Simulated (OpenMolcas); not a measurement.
# C2H8BN (SMILES BN(C)C): a chain of runs, part 4 of 4

OpenMolcas 26.06. Earlier steps stand in the parts before.

## (6) An energy scan at MC-PDFT[tPBE](2,2)/ANO-R1 (sfX2C, RICD fitting) (run 5)

Contents of step5.input:

```
>>> COPY $CurrDir/step2.RasOrb $Project.RasOrb
>>> ForEach K in (1, 2, 3, 4, 5, 6, 7, 8, 9)

&gateway
  coord=$CurrDir/point$K.xyz
  basis=ANO-R1
  group=NoSym
  ricd

&seward

&rasscf
  fileorb=$Project.RasOrb
  spin=1
  nactel=2 0 0
  inactive=15
  ras2=2
  orblisting=Nothing
  orbappear=Compact

&mcpdft
  ksdft=T:PBE
>>> EndDo
```

Command:

```
$ export MOLCAS_MEM=1860
$ pymolcas step5.input > step5.log
```

Log:

```text
--- Start Module: gateway ---

                                              &GATEWAY

                       available to each process: 1.9 GB of memory, 1 thread

++    Symmetry information:
      ---------------------

                    Character Table for C1

                             E
                    a        1  x, y, xy, Rz, z, xz, Ry, yz, Rx, I
--

++    Basis set information:
      ----------------------

      Basis set label: B.ANO-R...3S2P1D.

      Electronic valence basis set:
      ------------------
      Associated Effective Charge   5.000000 au
      Associated Actual Charge      5.000000 au
      Nuclear Model: Finite nucleus - Gaussian distribution
        Gaussian exponent, Xi/bohr**(-2):  7.11787E+08

      Shell  nPrim  nBasis  Cartesian Spherical Contaminant
         s      12       3        X
         p       7       2        X
         d       3       1                 X

      Basis set label: N.ANO-R...3S2P1D.

      Electronic valence basis set:
      ------------------
      Associated Effective Charge   7.000000 au
      Associated Actual Charge      7.000000 au
      Nuclear Model: Finite nucleus - Gaussian distribution
        Gaussian exponent, Xi/bohr**(-2):  6.28656E+08

      Shell  nPrim  nBasis  Cartesian Spherical Contaminant
         s      13       3        X
         p       8       2        X
         d       4       1                 X

      Basis set label: C.ANO-R...3S2P1D.

      Electronic valence basis set:
      ------------------
      Associated Effective Charge   6.000000 au
      Associated Actual Charge      6.000000 au
      Nuclear Model: Finite nucleus - Gaussian distribution
        Gaussian exponent, Xi/bohr**(-2):  6.80775E+08

      Shell  nPrim  nBasis  Cartesian Spherical Contaminant
         s      12       3        X
         p       7       2        X
         d       3       1                 X

      Basis set label: H.ANO-R...2S1P.

      Electronic valence basis set:
      ------------------
      Associated Effective Charge   1.000000 au
      Associated Actual Charge      1.000000 au
      Nuclear Model: Finite nucleus - Gaussian distribution
        Gaussian exponent, Xi/bohr**(-2):  2.12482E+09

      Shell  nPrim  nBasis  Cartesian Spherical Contaminant
         s       7       2        X
         p       4       1        X
--

++    Molecular structure info:
      -------------------------

                    ************************************************
                    **** Cartesian Coordinates / bohr, angstrom ****
                    ************************************************

     Center  Label                x              y              z                     x              y              z
        1      B1              -0.323606       2.807050       0.229246             -0.171245       1.485427       0.121312
        2      N2              -0.123484       0.198094       0.201279             -0.065345       0.104827       0.106512
        3      C3              -1.092262      -1.253455       1.933001             -0.578000      -0.663300       1.022900
[... 8 lines of this table left out ...]
       12      H12              2.734727      -2.306171      -0.956368              1.447155      -1.220373      -0.506088

                    ***************************************
                    *    InterNuclear Distances / bohr    *
                    ***************************************

               1 B1            2 N2            3 C3            4 C4            5 H5            6 H6
    1 B1       0.000000
    2 N2       2.616769        0.000000
    3 C3       4.470047        2.458534        0.000000
    4 C4       4.709749        2.731043        4.333330        0.000000
[... 7 lines of this table left out ...]
   12 H12      6.074875        3.972513        4.909430        2.071612        6.663588        7.941515

               7 H7            8 H8            9 H9           10 H10          11 H11          12 H12
    7 H7       0.000000
    8 H8       3.357339        0.000000
    9 H9       3.342301        3.357264        0.000000
   10 H10      4.488869        6.801225        5.596397        0.000000
   11 H11      6.691987        7.630288        6.690938        3.357269        0.000000
   12 H12      5.595291        6.800280        4.487162        3.342363        3.357265        0.000000

                    *******************************************
                    *    InterNuclear Distances / angstrom    *
                    *******************************************

               1 B1            2 N2            3 C3            4 C4            5 H5            6 H6
    1 B1       0.000000
    2 N2       1.384735        0.000000
    3 C3       2.365447        1.301000        0.000000
    4 C4       2.492292        1.445206        2.293100        0.000000
[... 7 lines of this table left out ...]
   12 H12      3.214686        2.102163        2.597958        1.096250        3.526219        4.202469

               7 H7            8 H8            9 H9           10 H10          11 H11          12 H12
    7 H7       0.000000
    8 H8       1.776628        0.000000
    9 H9       1.768670        1.776588        0.000000
   10 H10      2.375407        3.599053        2.961486        0.000000
   11 H11      3.541247        4.037774        3.540692        1.776590        0.000000
   12 H12      2.960900        3.598553        2.374504        1.768703        1.776588        0.000000

[... 170 lines left out ...]
      Convergence after 10 iterations
[... 12 lines left out ...]
      conf/sym  11     Coeff  Weight
[... 14 lines left out ...]
      RASSCF energy for state  1                   -159.65207771
[... 42 lines left out ...]
      Dipole Moment (debye):
[... 114 lines left out ...]
      Wave function energy weight                0.00
[... 292 lines left out ...]
      Nuclear repulsion energy =  121.93904781
[... 89 lines left out ...]
      printout of CI-coefficients larger than  0.05 for root  1
[... 9 lines left out ...]
      *                                                    Final results                                                     *
[... 19 lines left out ...]
::    RASSCF root number  1 Total energy:   -159.67527860
[... 89 lines left out ...]
      Spin density orbitals for root   1 are written to the SPDORB.1 file
[... 117 lines left out ...]
      Total MCPDFT energy for state   1                                  -160.49144911
[... 304 lines left out ...]
      Convergence after 10 iterations
[... 12 lines left out ...]
      conf/sym  11     Coeff  Weight
[... 14 lines left out ...]
      RASSCF energy for state  1                   -159.66879271
[... 42 lines left out ...]
      Dipole Moment (debye):
[... 115 lines left out ...]
      Wave function energy weight                0.00
[... 287 lines left out ...]
      Nuclear repulsion energy =  115.27587371
[... 89 lines left out ...]
      printout of CI-coefficients larger than  0.05 for root  1
[... 9 lines left out ...]
      *                                                    Final results                                                     *
[... 19 lines left out ...]
::    RASSCF root number  1 Total energy:   -159.63800207
[... 89 lines left out ...]
      Spin density orbitals for root   1 are written to the SPDORB.1 file
[... 117 lines left out ...]
      Total MCPDFT energy for state   1                                  -160.44831240
[... 304 lines left out ...]
      Convergence after 10 iterations
[... 12 lines left out ...]
      conf/sym  11     Coeff  Weight
[... 14 lines left out ...]
      RASSCF energy for state  1                   -159.59212800
[... 42 lines left out ...]
      Dipole Moment (debye):
[... 115 lines left out ...]
      Wave function energy weight                0.00
[... 287 lines left out ...]
      Nuclear repulsion energy =  107.06299349
[... 89 lines left out ...]
      printout of CI-coefficients larger than  0.05 for root  1
[... 9 lines left out ...]
      *                                                    Final results                                                     *
[... 19 lines left out ...]
::    RASSCF root number  1 Total energy:   -159.55066462
[... 88 lines left out ...]
      Spin density orbitals for root   1 are written to the SPDORB.1 file
[... 117 lines left out ...]
      Total MCPDFT energy for state   1                                  -160.34776427
[... 304 lines left out ...]
      Convergence after 10 iterations
[... 12 lines left out ...]
      conf/sym  11     Coeff  Weight
[... 14 lines left out ...]
      RASSCF energy for state  1                   -159.52722985
[... 42 lines left out ...]
      Dipole Moment (debye):
[... 114 lines left out ...]
      Wave function energy weight                0.00
[... 287 lines left out ...]
      Nuclear repulsion energy =   99.17510957
[... 89 lines left out ...]
      printout of CI-coefficients larger than  0.05 for root  1
[... 9 lines left out ...]
      *                                                    Final results                                                     *
[... 19 lines left out ...]
::    RASSCF root number  1 Total energy:   -159.51875579
[... 88 lines left out ...]
      Spin density orbitals for root   1 are written to the SPDORB.1 file
[... 117 lines left out ...]
      Total MCPDFT energy for state   1                                  -160.30084780
[... 305 lines left out ...]
      Convergence after  6 iterations
[... 12 lines left out ...]
      conf/sym  11     Coeff  Weight
[... 14 lines left out ...]
      RASSCF energy for state  1                   -159.51707762
[... 42 lines left out ...]
      Dipole Moment (debye):
[... 26 lines left out ...]
      Total       -0.2878  -0.0677  -0.7280  -0.6041   0.0982   0.1073   0.2404   0.2479   0.2403   0.2460

                   H11      H12
      Nuclear      1.0000   1.0000
      Electronic  -0.7386  -0.7539

      Total        0.2614   0.2461
--

      Natural Bond Order analysis for root number:  1

++    Natural Bond Order analysis
      ---------------------------
      Based on LoProp computed density
      -------------------------------------------------------------------------------------
      Atom A       Atom B       Bond Order | Atom A       Atom B       Bond Order
        B1           H5             0.805  |   C4           H10            0.781
        B1           H6             0.814  |   C4           H11            0.779
        C4           H12            0.782  |
      -------------------------------------------------------------------------------------
      NBO located      7.922 electrons involved in    5 bonds.
      NBO located      0.980 non-bonded electrons on atom B1
      NBO located      0.998 non-bonded electrons on atom N2
      NBO located      0.997 non-bonded electrons on atom C3
      NBO located      0.974 non-bonded electrons on atom C4
      The remaining    7.888 electrons are to be considered as diffuse
--

--

      Average orbitals are written to the RASORB file
      Natural orbitals for root   1 are written to the RASORB.1 file
      Spin density orbitals for root   1 are written to the SPDORB.1 file

--- Stop Module: rasscf /rc=_RC_ALL_IS_WELL_ ---
--- Module rasscf spent 1 second ---

--- Start Module: mcpdft ---

                                              &MCPDFT

                       available to each process: 1.9 GB of memory, 1 thread

 ###############################################################################
 ###    WARNING: Deprecation warning: KSDF should be replaced                ###
 ###    with FUNC keyword                                                    ###
 ###############################################################################

++    Wave function specifications:
      -----------------------------

      Number of closed shell electrons          30
      Number of electrons in active shells       2
      Max number of holes in RAS1 space          0
      Max nr of electrons in RAS3 space          0
      Number of inactive orbitals               15
      Number of active orbitals                  2
      Number of secondary orbitals              79
      Spin quantum number                      0.0
      State symmetry                             1
      Number of CSFs                             3
      Number of RASSCF root(s) available         1
--

++    Orbital specifications:
      -----------------------

      Symmetry species                           1
                                                 a
      Frozen orbitals                            0
      Inactive orbitals                         15
      Active orbitals                            2
      RAS1 orbitals                              0
      RAS2 orbitals                              2
      RAS3 orbitals                              0
      Secondary orbitals                        79
      Deleted orbitals                           0
      Number of basis functions                 96
--

++    MCPDFT specifications:
      ----------------------

      Cholesky decomposition                     On
      Type of calculation                        MC-PDFT
      On-Top Functional                          T:PBE
      Exchange scaling factor                    1.00
      Correlation scaling factor                 1.00
      Wave function energy weight                0.00
--

      Numerical integration parameters
      --------------------------------
      Radial quadrature type:                         MHL
      Size of radial grid:                            75
      Lebedev angular grid:                           29
      Angular grid pruned with the crowding factor:  3.00E+00
                                 and fading factor:  6.00E+00
      Screening threshold for integral computation:   1.00E-11
      Radial quadrature accuracy:                     1.00E-25
      Maximum batch size:                             128
      AO values are stored on disk

++    DFT functional specifications:
      ------------------------------
      Using Libxc version: 6.2.2
      Please cite the following reference:
      S. Lehtola, C. Steigemann, M. J.T. Oliveira, and M. A.L. Marques.,  SoftwareX 7, 1–5 (2018) doi:10.1016/j.softx.2017.11.002

      * Perdew, Burke & Ernzerhof
        - J. P. Perdew, K. Burke, and M. Ernzerhof.,  Phys. Rev. Lett. 77, 3865 (1996) doi:10.1103/PhysRevLett.77.3865
        - J. P. Perdew, K. Burke, and M. Ernzerhof.,  Phys. Rev. Lett. 78, 1396 (1997) doi:10.1103/PhysRevLett.78.1396
      * Perdew, Burke & Ernzerhof
        - J. P. Perdew, K. Burke, and M. Ernzerhof.,  Phys. Rev. Lett. 77, 3865 (1996) doi:10.1103/PhysRevLett.77.3865
        - J. P. Perdew, K. Burke, and M. Ernzerhof.,  Phys. Rev. Lett. 78, 1396 (1997) doi:10.1103/PhysRevLett.78.1396
--
   File JOBOLD not found -- use JOBIPH.
      The MO-coefficients are taken from the file:
      JOBIPH
 Reference MC-SCF energies taken from JOBIPH

++    MC-PDFT RESULTS, STATE 0001
      ---------------------------

      MCSCF reference energy                                             -159.51707762

      Integrated total density:                                                 32.000
      Integrated alpha density before functional transformation:                16.000
      Integrated  beta density before functional transformation:                16.000
      Integrated alpha density  after functional transformation:                16.993
      Integrated  beta density  after functional transformation:                15.007
      Integrated alpha tau     before functional transformation:                 0.000
      Integrated  beta tau     before functional transformation:                 0.000
      Integrated alpha tau      after functional transformation:                 0.000
      Integrated  beta tau      after functional transformation:                 0.000
      NOTE:
      Densities after transformation are intermediate quantities
      and should not be interpreted as real spin densities

      Exchange energy scaling factor                                          1.000000
      Correlation energy scaling factor                                       1.000000

      Integrated alpha exchange energy                                      -12.274129
      Integrated beta  exchange energy                                      -11.245030
      Integrated  correlation   energy                                       -0.969775

      Nuclear Repulsion energy                                             94.83894129
      CASSCF contribution energy                                         -135.80907418
      On-top energy                                                       -24.48893434

      Total MCPDFT energy for state   1                                  -160.29800852
--

::    MCPDFT root number  1 Total energy:   -160.29800852

--- Stop Module: mcpdft /rc=_RC_ALL_IS_WELL_ ---
--- Module mcpdft spent 1 second ---

>>> END FOREACH

.##################.
.# Happy landing! #.
.##################.

    Timing: Wall=46.52 User=43.45 System=2.98
```

Wall time 47 s (1 thread of Intel Xeon 6975P-C (Granite Rapids), shared host); peak memory 0.083 GiB.

The scan, from its lowest point:

```
C3–N2 (Å)  energy (kJ/mol)
    1.301             49.5
    1.445              0.0
    1.590             24.3
    1.807            113.3
    2.096            245.8
    2.457            377.2
    2.891            464.7
    3.469            500.4
    4.336            507.9
```

## (7) What came out

The summary covers parts 1 to 4.

| quantity | value |
| --- | --- |
| run 1, HF/ANO-R0: total energy | -158.86455 Eh |
| run 1, HF/ANO-R0: dipole moment | 2.97 D |
| run 1, HF/ANO-R0: HOMO energy | -11.98 eV |
| run 1, HF/ANO-R0: LUMO energy | 3.05 eV |
| run 1, HF/ANO-R0: HOMO–LUMO gap | 15.03 eV |
| run 2, CASSCF(2,2)/ANO-R1: total energy | -159.67529 Eh |
| run 2, CASSCF(2,2)/ANO-R1: dipole moment (CASSCF density) | 1.68 D |
| run 3, CASPT2(2,2)/ANO-R1: lowest energy of the scan | -160.22044 Eh |
| run 4, SC-NEVPT2(2,2)/ANO-R1: lowest energy of the scan | -160.21672 Eh |
| run 5, MC-PDFT[tPBE](2,2)/ANO-R1: lowest energy of the scan | -160.49145 Eh |

In words: Mulliken charges (run 2, CASSCF(2,2)/ANO-R1) run from -0.17 on B1 to +0.04 on H11.
